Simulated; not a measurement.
# SnAu: a relaxation, part 2 of 2

Aim: relax the cell and atoms of SnAu.

DFT r2SCAN, scalar-relativistic, plane waves, PAW. The steps go on from the part before.

## 4. Changing settings: dispersion d3bjatm

Contents of input.yaml:

```yaml
crystal:
  lattice:
    - [4.3541848699, 0.0, 0.0]
    - [-2.1770924349, 3.7708347101, 0.0]
    - [0.0, 0.0, 5.6098876544]
  atoms:
    - { symbol: Sn, position: [0.6666666667, 0.3333333333, 0.75] }
    - { symbol: Sn, position: [0.3333333333, 0.6666666667, 0.25] }
    - { symbol: Au, position: [0.0, 0.0, 0.5] }
    - { symbol: Au, position: [0.0, 0.0, 0.0] }
basis:
  ecutwfc: 500
kpoints:
  mp_grid: { grid: [12, 12, 8] }
hamiltonian:
  xc: r2scan
  dispersion: d3bjatm
scf:
  occupations: { method: gaussian, width: 0.1 }
output:
  forces: true
  eigenvalues: true
  stress: true
```

Launch:

```sh
> dft run input.yaml --threads 1 --pin off --max-ram 2560MiB --backend cpu --events-out ev --progress --plain --runs-dir out
```

Log:

```text
Warning: RAYON_NUM_THREADS=1 ignored (pool sized by the plan → 1); use --threads N
Engine: dft, x86_64-unknown-linux-gnu
Pseudopotentials: kind: paw
Pseudopotential: Sn, paw, valence charge 14, recommended cutoff 500 eV (meta_gga), Sn.paw
Pseudopotential: Au, paw, valence charge 19, recommended cutoff 500 eV (meta_gga), Au.paw
Functional definition: r2SCAN
  parameter k0 = 0.174
  parameter k1 = 0.065
  parameter a1 = 4.9479
  exchange = r2scan_x(k0 = k0, k1 = k1, a1 = a1)
  correlation = r2scan_c
Crystal: 4 atoms, lattice volume = 92.108 Å³
Basis set: ecut = 500 eV, 2319 PW (Γ), exchange–correlation on 128×128×180 points (64 copies of the dense FFT grid, shifted against one another)
Bands: 40, of which v1, the nominal top of the filled ones, is band 33 counted from 1 (32 counted from 0)
Symmetry: 24 space group operations
Space group: P63/mmc (ITA 194), of the structure as read, at distance tolerance 4.5e-5 Å
k-points: 95 of 1152
Non-local potential: Sn, projectors of the file, l = 0: 2, l = 1: 2, l = 2: 2, l = 3: 2
Non-local potential: Au, projectors of the file, l = 0: 3, l = 1: 2, l = 2: 2, l = 3: 1
PAW form: soft (Blöchl's): semilocal exchange-correlation on the pseudo side does not see the compensation charge
PAW frozen core: Sn, regenerated for the run's functional (the file was generated under x = pbe(κ = 0.804, μ = 0.2195149727645171), c = pbe(β = 0.06672455060314922))
PAW frozen core: Au, regenerated for the run's functional (the file was generated under x = pbe(κ = 0.804, μ = 0.2195149727645171), c = pbe(β = 0.06672455060314922))
PAW one-centre angular grid: Sn, 590 points (default); XC on 249 of its mesh's 2787 points in the sphere
PAW one-centre angular grid: Au, 590 points (default); XC on 160 Gauss nodes
Initial density: superposition of atomic densities (neutral atoms: chi_scale 0, normalization atom), corrected by the library's trained network
Initial wavefunctions: pseudopotential atomic-orbital guess
Functional: x = r2scan, c = r2scan; τ floored in thin density (d = 2e-4 eV/Å³)
SCF iter   1: F=—  HF=-38405.569992 eV  |F-HF|=—  |Δ(HF+E_count)|=         —  Δρ=8.87e-3  dr2=9.06e-2  dr2_τ=2.11e-2  ethr=1.77e-3  ⟨swp⟩=7.0  Hψ=15604  notcnv=0  defer=13
preconditioner: auto → LDOS  [metal: Δε(μ)=0.035 eV  Ē_g=16.321 eV  σ=0.100 eV  W_gap=0.19  n_scr=22 (ndim 8)  ℏωp=27.4 eV  f_vac=0.026  D(μ)=1.18/eV (n_scr^D=2)  β→1.0]
SCF iter   2: F=—  HF=-38405.597905 eV  |F-HF|=—  |Δ(HF+E_count)|=   2.79e-2  Δρ=9.74e-3  dr2=9.36e-2  dr2_τ=1.49e-2  ethr=1.37e-4  ⟨swp⟩=2.0  Hψ=8075  notcnv=0  defer=198
SCF iter   3: F=—  HF=-38405.573625 eV  |F-HF|=—  |Δ(HF+E_count)|=   2.43e-2  Δρ=7.12e-4  dr2=5.15e-4  dr2_τ=6.67e-5  ethr=1.37e-4  ⟨swp⟩=2.1  Hψ=6246  notcnv=0  defer=198
SCF iter   4: F=—  HF=-38405.573631 eV  |F-HF|=—  |Δ(HF+E_count)|=   6.02e-6  Δρ=1.34e-4  dr2=1.04e-5  dr2_τ=6.87e-7  ethr=7.81e-7  ⟨swp⟩=2.0  Hψ=6609  notcnv=0  defer=198
SCF iter   5: F=—  HF=-38405.573632 eV  |F-HF|=—  |Δ(HF+E_count)|=   1.19e-6  Δρ=6.47e-5  dr2=3.66e-6  dr2_τ=1.29e-7  ethr=1.58e-8  ⟨swp⟩=2.0  Hψ=6582  notcnv=0  defer=198
SCF iter   6: F=-38405.573630 eV  HF=-38405.573630 eV  |F-HF|=5.71e-9  |Δ(HF+E_count)|=   1.85e-6  Δρ=8.16e-6  dr2=3.99e-8  dr2_τ=5.88e-9  ethr=1.52e-10  ⟨swp⟩=9.1  Hψ=21602  notcnv=0
SCF 1 converged in 6 iterations: F = -38405.573630 eV  dr2 = 3.99e-8
SCF converged after 6 iterations
Free energy (F): -38405.573630 eV
Harris-Foulkes:  -38405.573630 eV  (|F-HF|=5.71e-9)
Internal energy: -38405.567089 eV  (E = F + TS)
E sigma→0 (E₀):  -38405.570360 eV
Entropy (-TS):   -0.006541 eV (-1.635 meV/atom)
Fermi energy:    13.931323 eV
--- Per-component energies (eV) ---
  E_band       = -828.124246
  E_kinetic    = 1582.359748
  E_local      = -6394.647132  (includes V_loc(G=0)·N_el)
  E_nonlocal   = 82.146175
  E_hartree    = 3074.324479
  E_xc         = -1186.286148
  E_vxc        = -825.114114  (∫ρ·V_xc dr)
  E_paw        = -27780.170961  (= ΣΔE_a)
  E_vpaw       = -1477.649347  (= ΣTr[D̂ρ^β])
  E_aug_tail   = 0.001478  (compensation charges beyond the density's cutoff)
  E_vtau       = 56.147696  (kinetic-family band-sum trace: ∫τ·v_τ [+ j·A + Jᵃ·Aᵃ] dr)
  E_ewald      = -7783.659192
  E_disp       = -0.753528  (pairwise vdW)
  E_core_change = 1.117992  (= ΣΔE_core)
  E_smearing   = -0.006541  (= −TS)
  E_closure    = 0.000000  (closes the sum)
  Σ components = -38405.573630   (vs F -38405.573630, Δ=0.00e0)
--- Forces (eV/Å), atoms counted from 1 ---
  atom   1  Sn    -0.00000000    -0.00000000     0.00000000
  atom   2  Sn     0.00000000     0.00000000    -0.00000000
  atom   3  Au    -0.00000000    -0.00000000     0.00000000
  atom   4  Au     0.00000000    -0.00000000     0.00000000
  max |Σ_I F_I| component: 9.25e-18 eV/Å
--- Stress (GPa, compression-positive) ---
       -1.077999      -0.000000       0.000000
       -0.000000      -1.077999      -0.000000
        0.000000      -0.000000      -1.109618
  P = ⅓ Tr σ = -1.0885 GPa (-10.885 kbar)
--- Band table (eV; the first three rows and the last of 95) ---
  k-point 0: bands = ["-94.5572", "-94.5503", "-45.4981", "-45.3923", "-45.3923", "-45.3765", "-45.3765", "-45.3244", "-8.4787", "-8.4787", "-8.4602", "-8.4602", "-8.4537", "-8.4537", "-8.4399", "-8.4256", "-8.4175", "-8.4175", "2.6926", "7.0999", "7.2959", "7.4979", "7.4986", "7.4986", "8.3398", "8.3398", "8.9737", "8.9737", "9.9157", "9.9157", "12.8363", "14.8390", "14.8390", "17.0999", "17.1479", "17.3591", "17.3591", "18.1658", "20.1407", "20.1407"]
  k-point 1: bands = ["-94.5569", "-94.5505", "-45.4916", "-45.3917", "-45.3917", "-45.3771", "-45.3771", "-45.3311", "-8.4780", "-8.4780", "-8.4609", "-8.4609", "-8.4524", "-8.4524", "-8.4392", "-8.4261", "-8.4189", "-8.4189", "2.7801", "6.4568", "7.1973", "7.5536", "7.5536", "8.2585", "8.3760", "8.3760", "8.9252", "8.9252", "9.8025", "9.8025", "12.7600", "15.0024", "15.0024", "16.7715", "17.3292", "17.3292", "17.3442", "18.2500", "20.0844", "20.0844"]
  k-point 2: bands = ["-94.5562", "-94.5513", "-45.4729", "-45.3900", "-45.3900", "-45.3788", "-45.3788", "-45.3500", "-8.4759", "-8.4759", "-8.4628", "-8.4628", "-8.4485", "-8.4485", "-8.4375", "-8.4274", "-8.4229", "-8.4229", "3.0394", "5.5568", "7.4799", "7.7133", "7.7133", "8.4827", "8.4827", "8.7818", "8.7818", "8.8050", "9.5213", "9.5213", "12.7537", "15.4312", "15.4312", "15.9982", "17.2183", "17.2183", "17.8601", "18.4139", "19.9649", "19.9649"]
  k-point 94: bands = ["-94.5537", "-94.5537", "-45.4116", "-45.4116", "-45.3849", "-45.3849", "-45.3848", "-45.3848", "-8.4599", "-8.4599", "-8.4523", "-8.4523", "-8.4496", "-8.4496", "-8.4493", "-8.4493", "-8.4137", "-8.4137", "5.5769", "5.5769", "8.0275", "8.0275", "8.2452", "8.2452", "8.5418", "8.5418", "8.9762", "8.9762", "9.0468", "9.0468", "10.5170", "10.5170", "11.5914", "11.5914", "19.0175", "19.0175", "20.0415", "20.0415", "21.0453", "21.0453"]
```

Run time: 97 s. Hardware: 1 thread of AMD EPYC, shared host; peak memory 0.8 GiB.

| run | ending | energy change | pressure (GPa) | gap (eV) | force (eV/Å) | cycles | time |
| --- | --- | --- | --- | --- | --- | --- | --- |
| step 3 | converged | 0 | 0.0 | 0.00 | 0.00 | - | 5.3 min |
| variant | converged | -188.4 meV/atom (offset of the dispersion model) | -1.1 | 0.00 | 0.00 | 6 | 97 s |

Changing the dispersion term moves the energy by -188.4 meV/atom, and the pressure goes from 0.0 to -1.1 GPa. The dispersion term adds attraction between atoms and pulls the pressure down.

## 5. What came out

What follows sums up all 2 parts. Changes of volume or cell count from the first structure of part 1.

| quantity | value |
| --- | --- |
| relaxed cell | a = 4.354 Å, b = 4.354 Å, c = 5.610 Å, α = 90.00°, β = 90.00°, γ = 120.00° |
| space group (0.01 Å) | P6_3/mmc (No. 194) |
| volume | 23.03 Å³/atom |
| formation energy (elements from runs with the same settings, not shown) | -0.13 eV/atom |
| energy, smearing taken to zero | -9601.2042 eV/atom |
| gap on the mesh | none (metal) |
| remaining pressure | 0.00 GPa |
| step 4, run with dispersion d3bjatm (against step 3) | -188.4 meV/atom; the pressure goes from 0.0 to -1.1 GPa |

What this shows: The volume hardly moved (-0.0 %). Measured lattice constant a of SnAu: 4.322 Å (quoted in “Electronic structure of Au-Sn compounds grown on Au(111)”, 2019, arxiv:1911.10002). This calculation gives 4.354 Å (+0.7 %). Measured lattice constant c of SnAu: 5.523 Å (quoted in “Electronic structure of Au-Sn compounds grown on Au(111)”, 2019, arxiv:1911.10002). This calculation gives 5.610 Å (+1.6 %). That is the cell relaxed with r2SCAN, without thermal expansion or zero-point motion. It is a metal on this mesh. Spin-orbit coupling is left out for Au.
